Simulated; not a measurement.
**W3O: rattled cells**

This session takes W3O and sets out to see what random moves of the atoms cost.

Program: an electronic-structure code. Level of theory: DFT PBEsol, scalar-relativistic, plane waves, PAW. These are calculated values, not measurements.

2 further runs of the same task are left out: 2 set aside as unsound or not needed. Runs told in other sessions of the task aren't counted.

**1. The structure to begin with**

It takes space group Pm-3n (No. 223, cubic). Conventional cell: a = 4.831 Å, b = 4.831 Å, c = 4.831 Å, α = 90.00°, β = 90.00°, γ = 90.00°. W (site symmetry -4m2) has 2 W at 2.42 Å and 4 O at 2.70 Å in its first shell of neighbours. O (site symmetry m-3) is surrounded by 12 W at 2.70 Å.

Structure file:

```cif
data_structure
_symmetry_space_group_name_H-M 'Pm-3n'
_symmetry_Int_Tables_number 223
_cell_length_a 4.8313
_cell_length_b 4.8313
_cell_length_c 4.8313
_cell_angle_alpha 90.000
_cell_angle_beta 90.000
_cell_angle_gamma 90.000
_cell_volume 112.77
loop_
_atom_site_label
_atom_site_type_symbol
_atom_site_symmetry_multiplicity
_atom_site_Wyckoff_symbol
_atom_site_fract_x
_atom_site_fract_y
_atom_site_fract_z
_atom_site_occupancy
W1 W 6 c 0.50000 0.75000 0.00000 1
O1 O 2 a 0.50000 0.50000 0.50000 1
```

It goes back to an entry of the Materials Project, which need not be the stable form.

It is the result of an earlier relaxation at this level (volume 14.10 Å³/atom; gap on the mesh: none (metal)).

**2. The reference cell**

Reference values: F = -62649.3143 eV; pressure -0.04 GPa; largest force 0.000 eV/Å; gap on the mesh none (metal). It was computed beforehand with the settings of the runs below.

**3. Next: rattled cells**

All atoms are moved at random with no net shift, in some cells together with a random strain.

**4. rms move = 0.502 Å**

The input, input.yaml:

```yaml
crystal:
  lattice:
    - [4.7670323457, 0.0946095049, 0.0931774831]
    - [0.0946095049, 4.9163700844, 0.012191917]
    - [0.0931774831, 0.012191917, 4.8195147908]
  atoms:
    - { symbol: W, position: [0.5804564218, 0.7245852986, 0.0482817441] }
    - { symbol: W, position: [-0.0404909588, 0.5697429114, 0.7099602553] }
    - { symbol: W, position: [0.202829225, -0.0407514641, 0.4733101703] }
    - { symbol: W, position: [0.4252660101, 0.2883028204, -0.1476996002] }
    - { symbol: W, position: [0.083458745, 0.4871493665, 0.2498982806] }
    - { symbol: W, position: [0.7659153342, -0.044743114, 0.5981778293] }
    - { symbol: O, position: [0.4524944455, 0.4829961661, 0.602705196] }
    - { symbol: O, position: [0.0300707773, 0.0327180151, -0.0346338754] }
basis:
  ecutwfc: 420
kpoints:
  mp_grid: { grid: [8, 8, 8] }
hamiltonian:
  xc: pbesol
scf:
  occupations: { method: gaussian, width: 0.15 }
output:
  forces: true
  stress: true
  eigenvalues: true
  write_density: true
  write_potential: true
  elf: true
  volumetric_format: npy
```

The run is started by

```console
> dft run input.yaml --threads 2 --pin off --max-ram 5120MiB --backend cpu --events-out ev --progress --plain --runs-dir out
```

Standard output, cut to the lines that bear on the results:

```text
Warning: RAYON_NUM_THREADS=2 ignored (pool sized by the plan → 2); use --threads N
[...]
Pseudopotentials: kind: paw
Pseudopotential: W, paw, valence charge 14, recommended cutoff 420 eV (normal), W.paw
Pseudopotential: O, paw, valence charge 6, recommended cutoff 420 eV (normal), O.paw
Functional definition: PBEsol
[...]
Crystal: 8 atoms, lattice volume = 112.866 Å³
Basis set: ecut = 420 eV, 2207 PW (Γ), exchange–correlation on 64×72×72 points (8 copies of the dense FFT grid, shifted against one another)
Bands: 58, of which v1, the nominal top of the filled ones, is band 48 counted from 1 (47 counted from 0)
Symmetry: 1 space group operations
Space group: P1 (ITA 1), of the structure as read, at distance tolerance 4.8e-5 Å
k-points: 260 of 512 (time reversal used)
[...]
SCF iter   1: F=—  HF=-62642.501749 eV  |F-HF|=—  |Δ(HF+E_count)|=         —  Δρ=2.21e-2  dr2=5.73e-1  ethr=1.77e-3  ⟨swp⟩=4.7  Hψ=55489  notcnv=0
[...]
SCF iter   8: F=-62642.392662 eV  HF=-62642.392662 eV  |F-HF|=4.27e-9  |Δ(HF+E_count)|=   2.09e-8  Δρ=2.39e-6  dr2=1.01e-8  ethr=1.04e-10  ⟨swp⟩=15.4  Hψ=106432  notcnv=0
[...]
SCF converged after 8 iterations
Free energy (F): -62642.392662 eV
[...]
E sigma→0 (E₀):  -62642.361763 eV
Entropy (-TS):   -0.061798 eV (-7.725 meV/atom)
Fermi energy:    19.888166 eV
[...]
--- Forces (eV/Å), atoms counted from 1 ---
  atom   1  W     -0.31314396     1.49247189     3.92330403
  atom   2  W      1.54141192    -8.43375202     5.30495405
  atom   3  W      8.43564637     2.32951692    -3.78449604
  atom   4  W     -1.81493451   -12.01470915    15.38293067
  atom   5  W     -1.22904564    -1.48410255    -3.48501799
  atom   6  W     -9.07110172     6.49450134    -2.66444006
  atom   7  O      0.80455281    10.34824659   -14.88917465
  atom   8  O      1.64664013     1.26786021     0.21192437
[...]
--- Stress (GPa, compression-positive) ---
       46.190665      -8.249017     -12.582584
       -8.249016      50.722163     -18.289956
      -12.582584     -18.289956      55.125004
  P = ⅓ Tr σ = 50.6793 GPa (506.793 kbar)
--- Band table (eV; the first three rows and the last of 260) ---
[...]
```

Run time: 86 s. Hardware: 2 threads of Intel Xeon at 2.70GHz, shared host; peak memory 1.3 GiB.

Density in a lattice plane of the grid's cell (edges 4.77 and 4.82 Å, at 0.483 of the third edge), which holds W and O.

Ten even steps from ' ' (0.09 e/Å³) to '@' (7.83 e/Å³):
```
                                                
                                                
::..                ..                    ....::
==--..              ....                ..::====
**==::..          ..::::....          ..::==++**
**++--..        ..--==++--::..        ..::==****
++==::..        ::++##%%**--..          ..--++++
--::..        ..::++%%@@%%==..            ..----
....            ..==**%%**--..              ....
..                ::--==--..                    
........            ......                      
::----::..                                    ..
==++**++==::                                ..::
**********--..                              ..==
****==****==::                              ::==
**********==..                              ..--
==++**++==::..                                ::
..::----::..                                  ..
    ....                                        
                                                
```
Columns run along the first of these edges and rows up along the second, over one cell in 24 and 20 even steps from the bottom left corner. Atoms in the plane (fractional): W at (0.08, 0.25), O at (0.45, 0.60).

ELF in the same plane.

Values, 12 rows by 12 columns:
```
0.25 0.33 0.44 0.33 0.23 0.31 0.37 0.42 0.48 0.43 0.24 0.20
0.57 0.39 0.33 0.25 0.16 0.22 0.22 0.25 0.43 0.32 0.32 0.54
0.71 0.65 0.22 0.24 0.36 0.54 0.54 0.34 0.25 0.23 0.62 0.71
0.67 0.62 0.15 0.29 0.76 0.65 0.70 0.71 0.20 0.14 0.56 0.67
0.57 0.39 0.17 0.28 0.77 0.49 0.60 0.80 0.22 0.10 0.27 0.52
0.38 0.36 0.25 0.16 0.64 0.83 0.85 0.72 0.13 0.16 0.31 0.37
0.46 0.54 0.38 0.11 0.17 0.48 0.54 0.24 0.07 0.23 0.35 0.33
0.69 0.53 0.72 0.37 0.11 0.12 0.09 0.06 0.13 0.28 0.23 0.43
0.58 0.02 0.59 0.55 0.24 0.33 0.21 0.15 0.25 0.40 0.25 0.54
0.65 0.57 0.69 0.41 0.38 0.51 0.34 0.22 0.26 0.48 0.39 0.36
0.37 0.58 0.45 0.29 0.49 0.52 0.39 0.28 0.26 0.43 0.55 0.30
0.35 0.32 0.34 0.39 0.38 0.41 0.44 0.39 0.34 0.41 0.48 0.43
```
Columns run along the first of these edges and rows up along the second, over one cell in 12 and 12 even steps from the bottom left corner. Atoms in the plane (fractional): W at (0.08, 0.25), O at (0.45, 0.60).

Both are smooth fields of the valence electrons: close to the nuclei they are not physical.

Outside the cores ELF peaks at 0.88 beside O, off the lines to its neighbours, 0.6 Å from O; 0.84 in the shell around O, 0.6 Å from O; 0.62 between the atoms, 1.5 Å from W.

**5. rms move = 0.230 Å**

The input, input.yaml:

```yaml
crystal:
  lattice:
    - [4.8426431733, 0.0150279008, 0.0282329002]
    - [0.0150279008, 4.7739517571, 0.0176489212]
    - [0.0282329002, 0.0176489212, 4.8867554947]
  atoms:
    - { symbol: W, position: [0.5377191485, 0.7461807041, 0.0138042617] }
    - { symbol: W, position: [0.0080621412, 0.504729824, 0.7462882376] }
    - { symbol: W, position: [0.2361378566, -0.0586953428, 0.4946471193] }
    - { symbol: W, position: [0.4896067235, 0.2726915464, 0.0487466956] }
    - { symbol: W, position: [-0.0362735869, 0.5061993998, 0.1994723842] }
    - { symbol: W, position: [0.7182721198, 0.0081426864, 0.4874182161] }
    - { symbol: O, position: [0.5453141532, 0.4764577616, 0.5057919138] }
    - { symbol: O, position: [0.0011614441, 0.0442934204, 0.0038311717] }
basis:
  ecutwfc: 420
kpoints:
  mp_grid: { grid: [8, 8, 8] }
hamiltonian:
  xc: pbesol
scf:
  occupations: { method: gaussian, width: 0.15 }
output:
  forces: true
  stress: true
  eigenvalues: true
```

The run is started by

```console
> dft run input.yaml --threads 2 --pin off --max-ram 5120MiB --backend cpu --events-out ev --progress --plain --runs-dir out
```

Standard output, cut to the lines that bear on the results:

```text
Warning: RAYON_NUM_THREADS=2 ignored (pool sized by the plan → 2); use --threads N
[...]
[... 4 set-up lines as earlier in the session ...]
[...]
Crystal: 8 atoms, lattice volume = 112.968 Å³
Basis set: ecut = 420 eV, 2191 PW (Γ), exchange–correlation on 72×64×72 points (8 copies of the dense FFT grid, shifted against one another)
Bands: 58, of which v1, the nominal top of the filled ones, is band 48 counted from 1 (47 counted from 0)
[... 2 set-up lines as earlier in the session ...]
k-points: 260 of 512 (time reversal used)
[...]
SCF converged after 7 iterations
Free energy (F): -62648.214098 eV
[...]
E sigma→0 (E₀):  -62648.175908 eV
Entropy (-TS):   -0.076380 eV (-9.548 meV/atom)
Fermi energy:    19.869892 eV
[...]
--- Forces (eV/Å), atoms counted from 1 ---
  atom   1  W     -1.27570015     3.57265011    -1.99195424
  atom   2  W      0.24402564    -1.24322188    -4.86749412
  atom   3  W     -1.70577885     0.63252976     0.54062853
  atom   4  W     -1.67286417    -2.81645593    -1.02410771
  atom   5  W      1.56527402    -0.95879763     6.21708357
  atom   6  W      1.70958994     0.60210793     1.24223398
  atom   7  O      0.98081878    -0.70570987    -0.36305759
  atom   8  O      0.15462392     0.91691001     0.24665041
[...]
--- Stress (GPa, compression-positive) ---
        4.928942       2.093645       0.076301
        2.093645      10.798326      -3.842432
        0.076301      -3.842431      11.616403
  P = ⅓ Tr σ = 9.1146 GPa (91.146 kbar)
--- Band table (eV; the first three rows and the last of 260) ---
[...]
```

Run time: 58 s. Hardware: 2 threads of Intel Xeon at 2.70GHz, shared host; peak memory 1.3 GiB.

**6. At rms move = 0.239 Å**

The input, input.yaml:

```yaml
crystal:
  lattice:
    - [4.5650379923, -0.1261718603, 0.0433146052]
    - [-0.1261718603, 4.8287634839, -0.1025189711]
    - [0.0433146052, -0.1025189711, 4.6746917455]
  atoms:
    - { symbol: W, position: [0.4448683544, 0.7604481223, -0.0426573958] }
    - { symbol: W, position: [0.0079580359, 0.5008261831, 0.741069669] }
    - { symbol: W, position: [0.25781738, 0.0355559356, 0.5088750338] }
    - { symbol: W, position: [0.4850597701, 0.3054474082, 0.0028876551] }
    - { symbol: W, position: [-0.0068964333, 0.4315288922, 0.2444671565] }
    - { symbol: W, position: [0.7842592266, -0.0146170516, 0.4784695385] }
    - { symbol: O, position: [0.4998288372, 0.4857641559, 0.529644518] }
    - { symbol: O, position: [0.027104829, -0.0049536456, 0.0372438249] }
basis:
  ecutwfc: 420
kpoints:
  mp_grid: { grid: [8, 8, 8] }
hamiltonian:
  xc: pbesol
scf:
  occupations: { method: gaussian, width: 0.15 }
output:
  forces: true
  stress: true
  eigenvalues: true
```

The run is started by

```console
> dft run input.yaml --threads 2 --pin off --max-ram 5120MiB --backend cpu --events-out ev --progress --plain --runs-dir out
```

Standard output, cut to the lines that bear on the results:

```text
[...]
SCF converged after 7 iterations
Free energy (F): -62647.314464 eV
[...]
E sigma→0 (E₀):  -62647.281603 eV
Entropy (-TS):   -0.065723 eV (-8.215 meV/atom)
Fermi energy:    22.222447 eV
[...]
--- Forces (eV/Å), atoms counted from 1 ---
  atom   1  W      1.32249604     5.26778282     0.63273334
  atom   2  W     -2.35463465     1.38103934    -0.27597064
  atom   3  W      5.45459162    -0.20627619    -0.01905061
  atom   4  W      1.20557593    -5.80765210     0.22918877
  atom   5  W     -0.76650013     2.15071109    -1.14810371
  atom   6  W     -5.36940494    -2.68918845    -0.92767164
  atom   7  O      0.15033283    -0.30902104     0.58278346
  atom   8  O      0.35753145     0.21262329     0.92614019
[...]
--- Stress (GPa, compression-positive) ---
       48.841005      -0.045217       5.995602
       -0.045217      33.349070      -6.513797
        5.995603      -6.513797      35.384922
  P = ⅓ Tr σ = 39.1917 GPa (391.917 kbar)
--- Band table (eV; the first three rows and the last of 260) ---
[...]
```

Wall time 57 s (2 threads of Intel Xeon at 2.70GHz, shared host); peak memory 1.2 GiB.

(Part 1 of 2 ends here.)
